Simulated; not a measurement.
## Molecular dynamics of MgTl

Input:

```yaml
crystal:
  lattice:
    - [7.256, 0.0, 0.0]
    - [0.0, 7.256, 0.0]
    - [0.0, 0.0, 7.256]
  atoms:
    - { symbol: Mg, position: [-0.01917241, 0.05413727, -0.00037932] }
    - { symbol: Tl, position: [0.22502972, 0.31480799, 0.22281639] }
    - { symbol: Mg, position: [-0.02738488, -0.02614533, 0.45250542] }
    - { symbol: Tl, position: [0.20886507, 0.26573119, 0.73728543] }
    - { symbol: Mg, position: [-0.03545056, 0.52423495, -0.03766634] }
    - { symbol: Tl, position: [0.21576496, 0.77217114, 0.22793775] }
    - { symbol: Mg, position: [0.02980694, 0.5224486, 0.48598789] }
    - { symbol: Tl, position: [0.25934934, 0.7985148, 0.77862186] }
    - { symbol: Mg, position: [0.45629318, 0.06495926, -0.11797215] }
    - { symbol: Tl, position: [0.76122931, 0.25104165, 0.20679342] }
    - { symbol: Mg, position: [0.49979519, 0.01420526, 0.48865201] }
    - { symbol: Tl, position: [0.73752222, 0.27826558, 0.7137134] }
    - { symbol: Mg, position: [0.44218801, 0.49384793, -0.05535472] }
    - { symbol: Tl, position: [0.6661237, 0.75063621, 0.25784158] }
    - { symbol: Mg, position: [0.41973252, 0.50573078, 0.52162821] }
    - { symbol: Tl, position: [0.71630744, 0.70406628, 0.73547191] }
basis:
  ecutwfc: 420.0
kpoints:
  mp_grid: { grid: [3, 3, 3] }
hamiltonian:
  xc: pbe
scf:
  occupations: { method: fermi_dirac, width: 0.11 }
  lower_state_search: "off"
md:
  timestep: 2
  n_steps: 389
  ensemble: nvt_langevin
  temperature: 1040.0
  initial_velocities: maxwell_boltzmann
  seed: 107788
  friction: 0.02
  temperature_schedule:
    - { n_steps: 292, end_temperature: 300.0 }
    - { n_steps: 97, end_temperature: 300.0 }
```

Launched with:

```bash
$ dft run input.yaml --threads 4 --pin off --max-ram 10240MiB --backend cpu --events-out ev --progress --plain --runs-dir out
```

It goes on from the last frame of an earlier run, with new velocities.

Output, in part (step lines):

```
md step     0: t =     0.00 fs  T =   975.0 K (target 1040.0 K)  F+E_penalty+E_count = -106941.34450077 eV  E_kin = 2.016456 eV  (8 SCF iters)
md step     1: t =     2.00 fs  T =  1081.6 K (target 1038.7 K)  F+E_penalty+E_count = -106941.36764746 eV  E_kin = 2.236973 eV  (7 SCF iters)
md step     2: t =     4.00 fs  T =  1148.3 K (target 1036.2 K)  F+E_penalty+E_count = -106941.41001747 eV  E_kin = 2.374846 eV  (7 SCF iters)
md step     3: t =     6.00 fs  T =  1309.4 K (target 1033.7 K)  F+E_penalty+E_count = -106941.45869412 eV  E_kin = 2.708101 eV  (7 SCF iters)
md step     4: t =     8.00 fs  T =  1281.5 K (target 1031.1 K)  F+E_penalty+E_count = -106941.51144345 eV  E_kin = 2.650262 eV  (7 SCF iters)
md step     5: t =    10.00 fs  T =  1241.2 K (target 1028.6 K)  F+E_penalty+E_count = -106941.57950427 eV  E_kin = 2.567037 eV  (5 SCF iters)
md step     6: t =    12.00 fs  T =  1183.9 K (target 1026.1 K)  F+E_penalty+E_count = -106941.66332868 eV  E_kin = 2.448414 eV  (5 SCF iters)
md step     7: t =    14.00 fs  T =  1220.9 K (target 1023.5 K)  F+E_penalty+E_count = -106941.75829073 eV  E_kin = 2.525083 eV  (5 SCF iters)
[... lines left out ...]
md step   388: t =   776.00 fs  T =   310.2 K (target 300.0 K)  F+E_penalty+E_count = -106943.74803313 eV  E_kin = 0.641535 eV  (5 SCF iters)
md step   389: t =   778.00 fs  T =   300.9 K (target 300.0 K)  F+E_penalty+E_count = -106943.75553157 eV  E_kin = 0.622294 eV  (6 SCF iters)
```

The steps, from the saved trajectory:

```csv
time (fs),T (K),potential energy less start (eV)
0,975,0.000
26,1388,-0.958
52,1113,-1.513
78,929,-1.143
104,765,-0.817
130,927,-1.258
156,1018,-1.471
182,814,-1.458
208,806,-1.552
234,572,-1.791
260,892,-1.703
286,989,-1.727
312,850,-1.931
338,939,-2.222
364,755,-1.973
390,739,-1.892
416,517,-1.780
442,584,-1.715
468,361,-1.625
494,417,-1.691
520,599,-1.856
546,551,-1.787
572,502,-2.007
598,304,-2.146
624,345,-2.184
650,398,-2.230
676,217,-2.198
702,287,-2.384
728,245,-2.448
754,276,-2.455
```

All steps were run. The schedule's set-point averaged 362 K over the second half and the system 410 K. A run of 0.78 ps of so small a system gives no equilibrium averages. Limits of this set-up: coarse k mesh.

Mean squared displacements from the first frame to the last, about the centre of mass: Mg 0.29 Å², Tl 0.11 Å².

Last frame:

```xyz
16
Lattice="7.2560 0.0000 0.0000 0.0000 7.2560 0.0000 0.0000 0.0000 7.2560" Properties=species:S:1:pos:R:3
Mg -0.184 -0.140 -0.293
Tl 1.792 1.813 1.256
Mg 0.111 -0.042 3.393
Tl 1.646 1.847 5.331
Mg -0.359 3.543 -0.126
Tl 1.465 5.440 1.483
Mg -0.039 3.359 3.392
Tl 1.767 5.457 5.308
Mg 3.412 -0.119 -0.264
Tl 5.364 1.547 1.636
Mg 3.363 -0.096 3.321
Tl 5.204 1.634 5.169
Mg 3.764 3.859 -0.202
Tl 5.344 5.353 1.627
Mg 3.557 3.442 3.316
Tl 5.441 5.207 5.107
```

Run time: 36 min on 4 threads of Intel(R) Xeon(R) 6975P-C (Granite Rapids) (shared host), peak memory 1.8 GiB.
